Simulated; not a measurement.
# HfPt: a trial structure relaxed, part 2 of 2

Aim: relax HfPt from this start, structure reported for this formula (Pm-3m, No. 221), and see where it ends.

DFT PBE, scalar-relativistic, plane waves, PAW. Earlier steps stand in the parts before.

### 4 The relaxation

File input.yaml:

```yaml
crystal:
  lattice:
    - [3.3361969089, 0.0, 0.0]
    - [0.0, 3.3361969089, 0.0]
    - [0.0, 0.0, 3.3361969089]
  atoms:
    - { symbol: Hf, position: [0.0, 0.0, 0.0] }
    - { symbol: Pt, position: [0.5, 0.5, 0.5] }
basis:
  ecutwfc: 420
kpoints:
  mp_grid: { grid: [16, 16, 16] }
hamiltonian:
  xc: pbe
scf:
  occupations: { method: gaussian, width: 0.1 }
output:
  forces: true
  stress: true
  eigenvalues: true
relax:
  adjacent_minimum: "off"
  f_tol: 0.01
  max_steps: 80
  cell: { stress_tol: 0.05 }
```

The run is started by

```bash
$ dft run input.yaml --threads 1 --pin off --max-ram 2560MiB --backend cpu --events-out ev --progress --plain --runs-dir out
```

Output:

```text
Warning: RAYON_NUM_THREADS=1 ignored (pool sized by the plan → 1); use --threads N
Engine: dft, aarch64-unknown-linux-gnu
Pseudopotentials: kind: paw
Pseudopotential: Hf, paw, valence charge 26, recommended cutoff 420 eV (normal), Hf.paw
Pseudopotential: Pt, paw, valence charge 18, recommended cutoff 420 eV (normal), Pt.paw
Functional definition: PBE
  parameter kappa = 0.804
  parameter beta = 0.06672455060314922
  exchange = pbe_x(kappa = kappa, mu = beta*pi^2/3)
  correlation = pbe_c(beta = beta)
Crystal: 2 atoms, lattice volume = 37.133 Å³
Basis set: ecut = 420 eV, 739 PW (Γ), exchange–correlation on 48×48×48 points (8 copies of the dense FFT grid, shifted against one another)
Bands: 27, of which v1, the nominal top of the filled ones, is band 22 counted from 1 (21 counted from 0)
Symmetry: 48 space group operations
Space group: Pm-3m (ITA 221), of the structure as read, at distance tolerance 3.3e-5 Å
k-points: 165 of 4096
Non-local potential: Hf, projectors of the file, l = 0: 3, l = 1: 2, l = 2: 2, l = 3: 3
Non-local potential: Pt, projectors of the file, l = 0: 3, l = 1: 2, l = 2: 2, l = 3: 1
PAW form: soft (Blöchl's): semilocal exchange-correlation on the pseudo side does not see the compensation charge
PAW one-centre angular grid: Hf, 590 points (default); XC on 64 Gauss nodes
PAW one-centre angular grid: Pt, 590 points (default); XC on 64 Gauss nodes
Initial density: superposition of atomic densities (neutral atoms: chi_scale 0, normalization atom), corrected by the library's trained network
Initial wavefunctions: pseudopotential atomic-orbital guess
Functional: x = pbe(κ = 0.804, μ = 0.2195149727645171), c = pbe(β = 0.06672455060314922)
SCF iter   1: F=—  HF=-28246.278628 eV  |F-HF|=—  |Δ(HF+E_count)|=         —  Δρ=2.86e-3  dr2=2.35e-3  ethr=1.77e-3  ⟨swp⟩=5.0  Hψ=15768  notcnv=0
preconditioner: auto → Kerker (q_TF=auto, 2.807 Å⁻¹)  [metal: Δε(μ)=0.001 eV  Ē_g=15.196 eV  σ=0.100 eV  W_gap=0.01  n_scr=18 (ndim 8)  ℏωp=35.5 eV  f_vac=0.000  D(μ)=1.55/eV (n_scr^D=18)]
SCF iter   2: F=—  HF=-28246.279346 eV  |F-HF|=—  |Δ(HF+E_count)|=   7.17e-4  Δρ=1.72e-3  dr2=8.83e-4  ethr=5.33e-6  ⟨swp⟩=2.4  Hψ=8138  notcnv=0
SCF iter   3: F=—  HF=-28246.279318 eV  |F-HF|=—  |Δ(HF+E_count)|=   2.82e-5  Δρ=4.98e-4  dr2=1.03e-4  ethr=2.01e-6  ⟨swp⟩=2.0  Hψ=6456  notcnv=0
SCF iter   4: F=—  HF=-28246.279215 eV  |F-HF|=—  |Δ(HF+E_count)|=   1.03e-4  Δρ=2.21e-4  dr2=1.37e-5  ethr=2.34e-7  ⟨swp⟩=2.0  Hψ=7814  notcnv=0
SCF iter   5: F=—  HF=-28246.279239 eV  |F-HF|=—  |Δ(HF+E_count)|=   2.39e-5  Δρ=9.92e-5  dr2=1.88e-6  ethr=3.12e-8  ⟨swp⟩=2.0  Hψ=7721  notcnv=0
SCF iter   6: F=—  HF=-28246.279239 eV  |F-HF|=—  |Δ(HF+E_count)|=   9.50e-8  Δρ=3.05e-5  dr2=2.41e-7  ethr=4.27e-9  ⟨swp⟩=2.0  Hψ=7539  notcnv=0
SCF iter   7: F=-28246.279239 eV  HF=-28246.279239 eV  |F-HF|=2.04e-8  |Δ(HF+E_count)|=   5.42e-8  Δρ=6.45e-6  dr2=1.72e-8  ethr=2.27e-10  ⟨swp⟩=5.6  Hψ=17201  notcnv=0
SCF 1 converged in 7 iterations: F = -28246.279239 eV  dr2 = 1.72e-8
relax step   1: F+E_penalty+E_count = -28246.27923869 eV  Δ(F+E_penalty+E_count) = +0.000e0 eV  max|allowed force component| = 3.497e-28 eV/Å  Δτ_max = 0.0000 Å  P = -0.277 GPa  Ω = 37.133 Å³  (7 SCF iters, dr2 threshold 1.00e-7 eV, accepted)
Crystal: 2 atoms, lattice volume = 36.911 Å³
Initial density: handed on by an earlier stage of this run
Initial wavefunctions: those handed on with the density
iter 1 solved again at ethr=4.71e-6 eV; its pass at ethr=3.10e-3 eV (dr2=2.07e-3 eV) is discarded
SCF iter   1: F=—  HF=-28246.279341 eV  |F-HF|=—  |Δ(HF+E_count)|=         —  Δρ=1.65e-3  dr2=2.13e-3  ethr=4.71e-6  ⟨swp⟩=2.0  Hψ=18469  notcnv=0
preconditioner: auto → Kerker (q_TF=auto, 2.809 Å⁻¹)  [metal: Δε(μ)=0.007 eV  Ē_g=15.240 eV  σ=0.100 eV  W_gap=0.04  n_scr=18 (ndim 8)  ℏωp=35.6 eV  f_vac=0.000  D(μ)=1.55/eV (n_scr^D=18)]
SCF iter   2: F=—  HF=-28246.278981 eV  |F-HF|=—  |Δ(HF+E_count)|=   3.60e-4  Δρ=4.08e-4  dr2=7.94e-5  ethr=4.71e-6  ⟨swp⟩=1.9  Hψ=5037  notcnv=0
SCF iter   3: F=—  HF=-28246.278977 eV  |F-HF|=—  |Δ(HF+E_count)|=   4.30e-6  Δρ=2.50e-4  dr2=2.17e-5  ethr=1.81e-7  ⟨swp⟩=2.0  Hψ=6214  notcnv=0
SCF iter   4: F=—  HF=-28246.278973 eV  |F-HF|=—  |Δ(HF+E_count)|=   3.71e-6  Δρ=9.34e-5  dr2=2.27e-6  ethr=4.94e-8  ⟨swp⟩=2.0  Hψ=7817  notcnv=0
SCF iter   5: F=—  HF=-28246.278972 eV  |F-HF|=—  |Δ(HF+E_count)|=   1.68e-6  Δρ=2.26e-5  dr2=2.08e-7  ethr=5.15e-9  ⟨swp⟩=2.0  Hψ=7764  notcnv=0
SCF iter   6: F=-28246.278972 eV  HF=-28246.278972 eV  |F-HF|=4.45e-8  |Δ(HF+E_count)|=   7.73e-8  Δρ=1.14e-5  dr2=4.97e-8  ethr=4.36e-10  ⟨swp⟩=4.1  Hψ=15722  notcnv=0
SCF 2 converged in 6 iterations: F = -28246.278972 eV  dr2 = 4.97e-8
relax step   2: F+E_penalty+E_count = -28246.27897161 eV  Δ(F+E_penalty+E_count) = +2.671e-4 eV  max|allowed force component| = 8.152e-30 eV/Å  Δτ_max = 0.0000 Å  P = +0.793 GPa  Ω = 36.911 Å³  energy of the carried Pulay correction = +8.598e-5 eV  (6 SCF iters, dr2 threshold 1.92e-7 eV, rejected (line search))
Crystal: 2 atoms, lattice volume = 37.075 Å³
iter 1 solved again at ethr=2.55e-6 eV; its pass at ethr=3.10e-3 eV (dr2=1.12e-3 eV) is discarded
SCF iter   1: F=—  HF=-28246.279511 eV  |F-HF|=—  |Δ(HF+E_count)|=         —  Δρ=1.23e-3  dr2=1.18e-3  ethr=2.55e-6  ⟨swp⟩=2.0  Hψ=18491  notcnv=0
preconditioner: auto → Kerker (q_TF=auto, 2.807 Å⁻¹)  [metal: Δε(μ)=0.003 eV  Ē_g=15.221 eV  σ=0.100 eV  W_gap=0.02  n_scr=18 (ndim 8)  ℏωp=35.6 eV  f_vac=0.000  D(μ)=1.56/eV (n_scr^D=18)]
SCF iter   2: F=—  HF=-28246.279313 eV  |F-HF|=—  |Δ(HF+E_count)|=   1.98e-4  Δρ=3.03e-4  dr2=4.43e-5  ethr=2.55e-6  ⟨swp⟩=2.0  Hψ=5057  notcnv=0
SCF iter   3: F=—  HF=-28246.279320 eV  |F-HF|=—  |Δ(HF+E_count)|=   6.69e-6  Δρ=1.85e-4  dr2=1.20e-5  ethr=1.01e-7  ⟨swp⟩=2.0  Hψ=6231  notcnv=0
SCF iter   4: F=—  HF=-28246.279309 eV  |F-HF|=—  |Δ(HF+E_count)|=   1.09e-5  Δρ=6.83e-5  dr2=1.20e-6  ethr=2.73e-8  ⟨swp⟩=2.0  Hψ=7818  notcnv=0
SCF iter   5: F=—  HF=-28246.279311 eV  |F-HF|=—  |Δ(HF+E_count)|=   2.43e-6  Δρ=1.66e-5  dr2=1.10e-7  ethr=2.73e-9  ⟨swp⟩=2.0  Hψ=7765  notcnv=0
SCF iter   6: F=—  HF=-28246.279311 eV  |F-HF|=—  |Δ(HF+E_count)|=   4.56e-8  Δρ=8.03e-6  dr2=2.51e-8  ethr=2.50e-10  ⟨swp⟩=2.0  Hψ=7932  notcnv=0
SCF iter   7: F=—  HF=-28246.279311 eV  |F-HF|=—  |Δ(HF+E_count)|=   6.84e-9  Δρ=1.04e-6  dr2=5.54e-10  ethr=5.70e-11  ⟨swp⟩=2.0  Hψ=7204  notcnv=0
SCF iter   8: F=—  HF=-28246.279311 eV  |F-HF|=—  |Δ(HF+E_count)|=    0.00e0  Δρ=3.06e-7  dr2=4.06e-11  ethr=1.26e-12  ⟨swp⟩=2.0  Hψ=7485  notcnv=0
SCF iter   9: F=-28246.279311 eV  HF=-28246.279311 eV  |F-HF|=3.64e-12  |Δ(HF+E_count)|=  7.28e-12  Δρ=5.18e-8  dr2=9.25e-13  ethr=1.00e-12  ⟨swp⟩=5.2  Hψ=19694  notcnv=0
SCF 3 converged in 9 iterations: F = -28246.279311 eV  dr2 = 9.25e-13
relax step   3: F+E_penalty+E_count = -28246.27931122 eV  Δ(F+E_penalty+E_count) = -7.253e-5 eV  max|allowed force component| = 1.906e-30 eV/Å  Δτ_max = 0.0000 Å  P = -0.002 GPa  Ω = 37.075 Å³  energy of the carried Pulay correction = +2.232e-5 eV  (9 SCF iters, accepted)
Initial wavefunctions: pseudopotential atomic-orbital guess (no wavefunctions were taken with the density)
iter 1 solved again at ethr=7.70e-9 eV; its pass at ethr=3.10e-3 eV (dr2=3.39e-6 eV) is discarded
SCF iter   1: F=—  HF=-28246.279272 eV  |F-HF|=—  |Δ(HF+E_count)|=         —  Δρ=3.65e-6  dr2=8.53e-10  ethr=7.70e-9  ⟨swp⟩=3.5  Hψ=29290  notcnv=0
preconditioner: auto → Kerker (q_TF=auto, 2.807 Å⁻¹)  [metal: Δε(μ)=0.004 eV  Ē_g=15.222 eV  σ=0.100 eV  W_gap=0.02  n_scr=18 (ndim 8)  ℏωp=35.6 eV  f_vac=0.000  D(μ)=1.56/eV (n_scr^D=18)]
SCF iter   2: F=—  HF=-28246.279287 eV  |F-HF|=—  |Δ(HF+E_count)|=   1.50e-5  Δρ=2.16e-6  dr2=5.29e-10  ethr=1.94e-12  ⟨swp⟩=3.2  Hψ=10798  notcnv=0
SCF iter   3: F=—  HF=-28246.279287 eV  |F-HF|=—  |Δ(HF+E_count)|=  5.46e-11  Δρ=1.24e-6  dr2=1.37e-10  ethr=1.20e-12  ⟨swp⟩=2.0  Hψ=6518  notcnv=0
SCF iter   4: F=—  HF=-28246.279287 eV  |F-HF|=—  |Δ(HF+E_count)|=  1.09e-11  Δρ=3.17e-7  dr2=2.47e-11  ethr=1.00e-12  ⟨swp⟩=1.0  Hψ=4476  notcnv=0
SCF iter   5: F=-28246.279287 eV  HF=-28246.279287 eV  |F-HF|=0.00e0  |Δ(HF+E_count)|=  7.28e-12  Δρ=5.11e-8  dr2=4.93e-13  ethr=1.00e-12  ⟨swp⟩=5.1  Hψ=19464  notcnv=0
SCF 4 converged in 5 iterations: F = -28246.279287 eV  dr2 = 4.93e-13
relax step   4: F+E_penalty+E_count = -28246.27928679 eV  Δ(F+E_penalty+E_count) = +2.443e-5 eV  max|allowed force component| = 5.522e-30 eV/Å  Δτ_max = 0.0000 Å  P = -0.001 GPa  Ω = 37.075 Å³  stress off target by 1.47e-3 GPa  SCF on the basis re-selected at this cell (its energy is not comparable with the rows above)  (5 SCF iters)
basis re-selected at this cell: Δ(F+E_penalty+E_count) = +2.443e-5 eV, ΔP = +0.000 GPa vs the last step (what re-selecting the basis moved, of the pressure what is left beyond the Pulay correction that the steps carried, after the strain that the cell walked since its last selection, with what the two solves' SCF thresholds leave and, on support functions, any second-order correction that the steps lacked; it is no measure of the basis error at this ecutwfc). This SCF's stress stands 1.47e-3 GPa from its target on what of the cell is left free (relax.cell.stress_tol is 5.00e-2 GPa) and its largest allowed force component is 5.52e-30 eV/Å (relax.f_tol is 1.00e-2 eV/Å): within both
SCF converged after 5 iterations
Free energy (F): -28246.279287 eV
Harris-Foulkes:  -28246.279287 eV  (|F-HF|=0.00e0)
Internal energy: -28246.271497 eV  (E = F + TS)
E sigma→0 (E₀):  -28246.275392 eV
Entropy (-TS):   -0.007790 eV (-3.895 meV/atom)
Fermi energy:    21.965938 eV
--- Per-component energies (eV) ---
  E_band       = -91.228057
  E_kinetic    = 1060.244217
  E_local      = -6469.809765  (includes V_loc(G=0)·N_el)
  E_nonlocal   = -1045.683449
  E_hartree    = 2899.897791
  E_xc         = -562.539944
  E_vxc        = -569.887059  (∫ρ·V_xc dr)
  E_paw        = -16381.326913  (= ΣΔE_a)
  E_vpaw       = 1134.112206  (= ΣTr[D̂ρ^β])
  E_aug_tail   = 0.000195  (compensation charges beyond the density's cutoff)
  E_ewald      = -7747.053629
  E_smearing   = -0.007790  (= −TS)
  E_closure    = -0.000000  (closes the sum)
  Σ components = -28246.279287   (vs F -28246.279287, Δ=0.00e0)
--- Forces (eV/Å), atoms counted from 1 ---
  atom   1  Hf    -0.00000000    -0.00000000    -0.00000000
  atom   2  Pt     0.00000000    -0.00000000     0.00000000
  max |Σ_I F_I| component: 9.99e-30 eV/Å
--- Stress (GPa, compression-positive) ---
       -0.001473      -0.000000      -0.000000
       -0.000000      -0.001473      -0.000000
       -0.000000      -0.000000      -0.001473
  P = ⅓ Tr σ = -0.0015 GPa (-0.015 kbar)
--- Band table (eV; the first three rows and the last of 165) ---
  k-point 0: bands = ["-76.8435", "-40.6965", "-31.0488", "-31.0488", "-31.0488", "-9.2204", "-9.2204", "-9.2204", "9.3604", "9.3604", "9.3604", "9.3655", "9.3655", "9.3655", "9.3803", "12.8933", "16.3413", "16.3413", "18.7357", "18.7357", "18.7357", "23.0252", "23.0252", "26.4697", "26.4697", "26.4697", "28.6562"]
  k-point 1: bands = ["-76.8434", "-40.6962", "-31.0498", "-31.0487", "-31.0487", "-9.2314", "-9.2199", "-9.2199", "9.3597", "9.3607", "9.3607", "9.3643", "9.3657", "9.3657", "9.3798", "12.9719", "16.3732", "16.3912", "18.7256", "18.7256", "18.7524", "22.9517", "23.0451", "26.0899", "26.0899", "26.4272", "28.3028"]
  k-point 2: bands = ["-76.8434", "-40.6952", "-31.0526", "-31.0484", "-31.0484", "-9.2626", "-9.2183", "-9.2183", "9.3579", "9.3608", "9.3613", "9.3613", "9.3667", "9.3667", "9.3784", "13.2042", "16.4672", "16.5332", "18.6976", "18.6976", "18.8007", "22.7412", "23.0791", "25.3760", "25.3760", "26.3065", "27.5131"]
  k-point 164: bands = ["-76.8417", "-40.6662", "-31.0723", "-31.0723", "-31.0723", "-9.4385", "-9.4385", "-9.4385", "9.3534", "9.3534", "9.3534", "9.3562", "9.3800", "9.3800", "9.3800", "17.5521", "17.5521", "17.5521", "19.5782", "19.5782", "19.5782", "20.1359", "20.1359", "24.0959", "27.1730", "27.1730", "29.3003"]
--- Relaxed structure (3 steps of the walk, 2 accepted, 1 SCFs on fresh bases) ---
  F+E_penalty+E_count = -28246.27928679 eV   max|allowed force component| = 5.522e-30 eV/Å   (the final SCF, on the basis selected at the relaxed cell)
  cell:  # Å, volume = 37.0749 Å³
    - [3.3344693327670805, -3.209883240645393e-35, 2.407412430484045e-35]
    - [-1.6049416203226965e-35, 3.3344693327670805, 0.0]
    - [2.407412430484045e-35, 0.0, 3.3344693327670805]
  atoms:
    - { symbol: Hf, position: [-5.250358801464032e-47, -2.7345618757625165e-48, -5.852095443365248e-98] }
    - { symbol: Pt, position: [0.5, 0.5, 0.5] }
```

Wall time 32 s (1 thread of Arm Neoverse V2, shared host); peak memory 0.43 GiB.

The steps of the relaxation:

```csv
step,E - E(step 1) (eV/cell),largest force component (eV/Å),pressure (GPa),volume (Å³)
1,0.0000,0.0000,-0.28,37.13
2,0.0003,0.0000,0.79,36.91
3,-0.0001,0.0000,0.00,37.07
4,0.0000,0.0000,0.00,37.07
```

Step 1 is the start. Step 4 repeats the geometry before it on a plane-wave basis chosen anew for that cell, so its energy need not be comparable with the rows above. Step 2 was tried and not accepted.

|  | before | after | change |
| --- | --- | --- | --- |
| a (Å) | 3.336 | 3.334 | -0.1 % |
| b (Å) | 3.336 | 3.334 | -0.1 % |
| c (Å) | 3.336 | 3.334 | -0.1 % |
| volume (Å³/atom) | 18.57 | 18.54 | -0.2 % |
| shortest distance (Å) | 2.889 | 2.888 | -0.1 % |
| space group (0.01 Å) | Pm-3m | Pm-3m | same |

The run keeps the 48 symmetry operations of the start, so it could not have lowered the symmetry.

### 5 Results

This closing draws on all 2 parts. Changes of volume or cell count from the first structure of part 1.

Formation energies count from the elements, computed with the same settings in runs not shown here.

```
                          quantity                                                                      value
                              cell  a = 3.334 Å, b = 3.334 Å, c = 3.334 Å, α = 90.00°, β = 90.00°, γ = 90.00°
                       space group                                                            Pm-3m (No. 221)
                            volume                                                              18.54 Å³/atom
                   gap on the mesh                                                               none (metal)
formation energy from the elements                                                             -0.948 eV/atom
```

The space group stayed Pm-3m, and from the first guess the volume went from 16.85 to 18.54 Å³/atom. With -0.95 eV/atom it lies under the elements, which doesn't yet make it stable against other compounds of them. Spin-orbit coupling is left out for Hf, Pt.
